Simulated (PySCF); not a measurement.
# From one method to the next for NaBr

Aim: see what other levels and later steps give for NaBr.

Method: each script names its method and basis; program: PySCF 2.14.0.

3 further runs of the same task are left out: 3 that didn't finish.

## 1. Where the work starts

NaBr: 2 atoms, charge 0, spin multiplicity 1.

Bond lengths: Na1–Br2 2.502 Å.

## 2. Base script

The input, input.py:

```python
from pyscf import gto, dft

mol = gto.M(
    atom='Na 0 0 0; Br 0 0 2.502',
    basis='crenbl',
    ecp={'Na': 'crenbl', 'Br': 'crenbl'},
    charge=0,
    spin=0,
    verbose=4,
)
mf = dft.RKS(mol, xc='o3lyp')
mf.kernel()
mf.mulliken_pop()
mf.dip_moment()
print('orbital energies (hartree):', mf.mo_energy[..., max(0, mol.nelec[1]-3):mol.nelec[0]+3].round(4))
```

Run with:

```console
OMP_NUM_THREADS=1 python input.py
```

Log:

```text
PySCF version 2.14.0

[INPUT] verbose = 4
[INPUT] num. atoms = 2
[INPUT] num. electrons = 26
[INPUT] charge = 0
[INPUT] spin (= nelec alpha-beta = 2S) = 0
[INPUT] symmetry False subgroup None
[INPUT] Mole.unit = angstrom
[INPUT] Symbol           X                Y                Z      unit          X                Y                Z       unit  Magmom
[INPUT]  1 Na     0.000000000000   0.000000000000   0.000000000000 AA    0.000000000000   0.000000000000   0.000000000000 Bohr   0.0
[INPUT]  2 Br     0.000000000000   0.000000000000   2.502000000000 AA    0.000000000000   0.000000000000   4.728094763662 Bohr   0.0

nuclear repulsion = 32.3597575023022
number of shells = 20
number of NR pGTOs = 50
number of NR cGTOs = 50
basis = crenbl
ecp = {'Na': 'crenbl', 'Br': 'crenbl'}

******** <class 'pyscf.dft.rks.RKS'> ********
method = RKS
initial guess = minao
damping factor = 0
level_shift factor = 0
DIIS = <class 'pyscf.scf.diis.CDIIS'>
diis_start_cycle = 1
diis_space = 8
diis_damp = 0
SCF conv_tol = 1e-09
SCF conv_tol_grad = None
SCF max_cycles = 50
direct_scf = True
direct_scf_tol = 1e-13
XC library pyscf.dft.libxc version 7.0.0
    S. Lehtola, C. Steigemann, M. J.T. Oliveira, and M. A.L. Marques.,  SoftwareX 7, 1–5 (2018)
XC functionals = o3lyp
    W.-M. Hoe, A. J. Cohen, and N. C. Handy.,  Chem. Phys. Lett. 341, 319–328 (2001)
    A. J. Cohen and N. C. Handy.,  Mol. Phys. 99, 607 (2001)
radial grids:
    Treutler-Ahlrichs [JCP 102, 346 (1995); DOI:10.1063/1.469408] (M4) radial grids

becke partition: Becke, JCP 88, 2547 (1988); DOI:10.1063/1.454033
pruning grids: <function nwchem_prune>
grids dens level: 3
symmetrized grids: False
atomic radii adjust function: <function treutler_atomic_radii_adjust>
small_rho_cutoff = 0
Set gradient conv threshold to 3.16228e-05
Initial guess from minao.
tot grids = 38528
init E= -184.457468576516
  HOMO = -0.427680653432129  LUMO = -0.123253534848065  gap/eV = 8.28388
cycle= 1 E= -204.197141704738  delta_E= -19.7  |g|= 0.623  |ddm|= 4.69
  HOMO = -0.0791948156127494  LUMO = -0.0557813153585327  gap/eV = 0.63711
cycle= 2 E= -204.051515066036  delta_E= 0.146  |g|= 0.65  |ddm|= 1.98
  HOMO = -0.242147310870186  LUMO = -0.06685051938419  gap/eV = 4.77007
cycle= 3 E= -204.26563294844  delta_E= -0.214  |g|=  0.2  |ddm|= 1.64
  HOMO = -0.194731940907567  LUMO = -0.0758828849436761  gap/eV = 3.23405
cycle= 4 E= -204.277986949549  delta_E= -0.0124  |g|= 0.0291  |ddm|= 0.289
  HOMO = -0.184815588525532  LUMO = -0.0798996232375813  gap/eV = 2.85491
cycle= 5 E= -204.278360641098  delta_E= -0.000374  |g|= 0.0062  |ddm|= 0.0791
  HOMO = -0.185278824536511  LUMO = -0.0785483865736376  gap/eV = 2.90428
cycle= 6 E= -204.278374449173  delta_E= -1.38e-05  |g|= 0.00163  |ddm|= 0.0164
  HOMO = -0.185426912455191  LUMO = -0.0784196650474329  gap/eV = 2.91182
cycle= 7 E= -204.278374860631  delta_E= -4.11e-07  |g|= 0.000205  |ddm|= 0.00236
  HOMO = -0.185453242438007  LUMO = -0.0784787406049441  gap/eV = 2.91092
cycle= 8 E= -204.278374866282  delta_E= -5.65e-09  |g|= 1.78e-05  |ddm|= 0.000208
  HOMO = -0.185453022342012  LUMO = -0.0784857575034863  gap/eV = 2.91073
cycle= 9 E= -204.27837486634  delta_E= -5.85e-11  |g|= 3.8e-06  |ddm|= 3.78e-05
  HOMO = -0.185455274866782  LUMO = -0.0784853516320845  gap/eV = 2.91080
Extra cycle  E= -204.278374866338  delta_E= 2.25e-12  |g|= 4.8e-06  |ddm|= 2.18e-05
converged SCF energy = -204.278374866338
 ** Mulliken pop  **
pop of  0 Na 2s          -0.07754
pop of  0 Na 3s           1.16314
pop of  0 Na 4s           0.93114
pop of  0 Na 5s          -0.02077
pop of  0 Na 6s           0.23315
pop of  0 Na 7s           0.00993
pop of  0 Na 2px          0.05564
pop of  0 Na 2py          0.05564
pop of  0 Na 2pz          0.05590
pop of  0 Na 3px          0.49662
pop of  0 Na 3py          0.49662
pop of  0 Na 3pz          0.49842
pop of  0 Na 4px          0.96938
pop of  0 Na 4py          0.96938
pop of  0 Na 4pz          0.97251
pop of  0 Na 5px          0.47903
pop of  0 Na 5py          0.47903
pop of  0 Na 5pz          0.47383
pop of  1 Br 4s          -0.44212
pop of  1 Br 5s           1.23761
pop of  1 Br 6s           1.20707
pop of  1 Br 4px         -0.03038
pop of  1 Br 4py         -0.03038
pop of  1 Br 4pz         -0.02742
pop of  1 Br 5px          0.92195
pop of  1 Br 5py          0.92195
pop of  1 Br 5pz          0.83895
pop of  1 Br 6px          1.10776
pop of  1 Br 6py          1.10776
pop of  1 Br 6pz          0.94628
pop of  1 Br 3dxy         0.03231
pop of  1 Br 3dyz         0.03228
pop of  1 Br 3dz^2        0.03227
pop of  1 Br 3dxz         0.03228
pop of  1 Br 3dx2-y2      0.03231
pop of  1 Br 4dxy         0.38701
pop of  1 Br 4dyz         0.38672
pop of  1 Br 4dz^2        0.38659
pop of  1 Br 4dxz         0.38672
pop of  1 Br 4dx2-y2      0.38701
pop of  1 Br 5dxy         1.00223
pop of  1 Br 5dyz         1.00169
pop of  1 Br 5dz^2        1.00143
pop of  1 Br 5dxz         1.00169
pop of  1 Br 5dx2-y2      1.00222
pop of  1 Br 6dxy         0.57846
pop of  1 Br 6dyz         0.57932
pop of  1 Br 6dz^2        0.57966
pop of  1 Br 6dxz         0.57932
pop of  1 Br 6dx2-y2      0.57846
 ** Mulliken atomic charges  **
charge of    0Na =      0.75897
charge of    1Br =     -0.75897
Dipole moment(X, Y, Z, Debye): -0.00000, -0.00000, -9.37449
orbital energies (hartree): [-0.2113 -0.1855 -0.1855 -0.0785  0.0652  0.5615]
```

Wall time 1.7 s (1 thread of Arm Neoverse V1, shared host); peak memory 0.19 GiB.

Base result: E(SCF) = -204.278375 Eh, 9 cycles, μ = 9.37 D.

The bond length is a typed value, not an optimised one.

## 3. M062x

Run 1 changes functional: o3lyp → m062x.

Changes to input.py since step 2:

```diff
@@ -10,3 +10,3 @@
 )
-mf = dft.RKS(mol, xc='o3lyp')
+mf = dft.RKS(mol, xc='m062x')
 mf.kernel()
```

Run with:

```console
OMP_NUM_THREADS=1 python input.py
```

Log:

```text
[... 36 set-up lines left out, the same as in an earlier log ...]
XC functionals = m062x
    Y. Zhao and D. G. Truhlar.,  Theor. Chem. Acc. 120, 215 (2008)
    Y. Zhao and D. G. Truhlar.,  Theor. Chem. Acc. 120, 215 (2008)
[... 12 set-up lines left out, the same as in an earlier log ...]
init E= -183.706842278612
  HOMO = -0.455522617905159  LUMO = -0.125746967924161  gap/eV = 8.97365
cycle= 1 E= -203.607758171479  delta_E= -19.9  |g|= 0.715  |ddm|=    5
  HOMO = -0.192146190243327  LUMO = -0.0533675744120892  gap/eV = 3.77636
cycle= 2 E= -203.646957789872  delta_E= -0.0392  |g|= 0.249  |ddm|= 0.704
  HOMO = -0.257787113705911  LUMO = -0.044631960470229  gap/eV = 5.80025
cycle= 3 E= -203.653529279531  delta_E= -0.00657  |g|= 0.0203  |ddm|= 0.277
  HOMO = -0.248436201991733  LUMO = -0.0442798780043208  gap/eV = 5.55538
cycle= 4 E= -203.65363359973  delta_E= -0.000104  |g|= 0.0107  |ddm|= 0.0382
  HOMO = -0.251420626563906  LUMO = -0.0439206058919597  gap/eV = 5.64636
cycle= 5 E= -203.653654094768  delta_E= -2.05e-05  |g|= 0.000508  |ddm|= 0.0146
  HOMO = -0.251415253484707  LUMO = -0.0439095594306806  gap/eV = 5.64652
cycle= 6 E= -203.653654144431  delta_E= -4.97e-08  |g|= 0.00022  |ddm|= 0.00118
  HOMO = -0.251390855833772  LUMO = -0.0439098122437085  gap/eV = 5.64585
cycle= 7 E= -203.653654148931  delta_E= -4.5e-09  |g|= 8.76e-06  |ddm|= 0.000106
  HOMO = -0.251391847398465  LUMO = -0.0439100768130434  gap/eV = 5.64587
cycle= 8 E= -203.653654148947  delta_E= -1.63e-11  |g|= 9.34e-07  |ddm|= 1.62e-05
  HOMO = -0.251392031974485  LUMO = -0.0439098020502242  gap/eV = 5.64588
Extra cycle  E= -203.653654148947  delta_E= -2.84e-14  |g|= 1.92e-07  |ddm|= 2.7e-06
converged SCF energy = -203.653654148947
 ** Mulliken pop  **
pop of  0 Na 2s          -0.07658
pop of  0 Na 3s           1.14456
pop of  0 Na 4s           0.94726
pop of  0 Na 5s          -0.01713
pop of  0 Na 6s           0.17827
pop of  0 Na 7s           0.00263
pop of  0 Na 2px          0.05581
pop of  0 Na 2py          0.05581
pop of  0 Na 2pz          0.05617
pop of  0 Na 3px          0.49972
pop of  0 Na 3py          0.49972
pop of  0 Na 3pz          0.50234
pop of  0 Na 4px          0.95866
pop of  0 Na 4py          0.95866
pop of  0 Na 4pz          0.96247
pop of  0 Na 5px          0.48644
pop of  0 Na 5py          0.48644
pop of  0 Na 5pz          0.48229
pop of  1 Br 4s          -0.43340
pop of  1 Br 5s           1.20253
pop of  1 Br 6s           1.22886
pop of  1 Br 4px         -0.03007
pop of  1 Br 4py         -0.03007
pop of  1 Br 4pz         -0.02770
pop of  1 Br 5px          0.91009
pop of  1 Br 5py          0.91009
pop of  1 Br 5pz          0.84182
pop of  1 Br 6px          1.11935
pop of  1 Br 6py          1.11935
pop of  1 Br 6pz          1.00568
pop of  1 Br 3dxy         0.03255
pop of  1 Br 3dyz         0.03253
pop of  1 Br 3dz^2        0.03253
pop of  1 Br 3dxz         0.03253
pop of  1 Br 3dx2-y2      0.03255
pop of  1 Br 4dxy         0.38205
pop of  1 Br 4dyz         0.38186
pop of  1 Br 4dz^2        0.38176
pop of  1 Br 4dxz         0.38186
pop of  1 Br 4dx2-y2      0.38205
pop of  1 Br 5dxy         1.00718
pop of  1 Br 5dyz         1.00697
pop of  1 Br 5dz^2        1.00679
pop of  1 Br 5dxz         1.00697
pop of  1 Br 5dx2-y2      1.00717
pop of  1 Br 6dxy         0.57822
pop of  1 Br 6dyz         0.57864
pop of  1 Br 6dz^2        0.57885
pop of  1 Br 6dxz         0.57864
pop of  1 Br 6dx2-y2      0.57823
 ** Mulliken atomic charges  **
charge of    0Na =      0.81647
charge of    1Br =     -0.81647
Dipole moment(X, Y, Z, Debye): -0.00000, -0.00000, -10.08424
orbital energies (hartree): [-0.273  -0.2514 -0.2514 -0.0439  0.0843  0.6172]
```

It took 2.4 s on 1 thread of Arm Neoverse V1, shared host; peak memory 0.2 GiB.

Outcome: E(SCF) = -203.653654 Eh, 8 cycles, μ = 10.08 D.

(Part 1 of 4 ends here.)
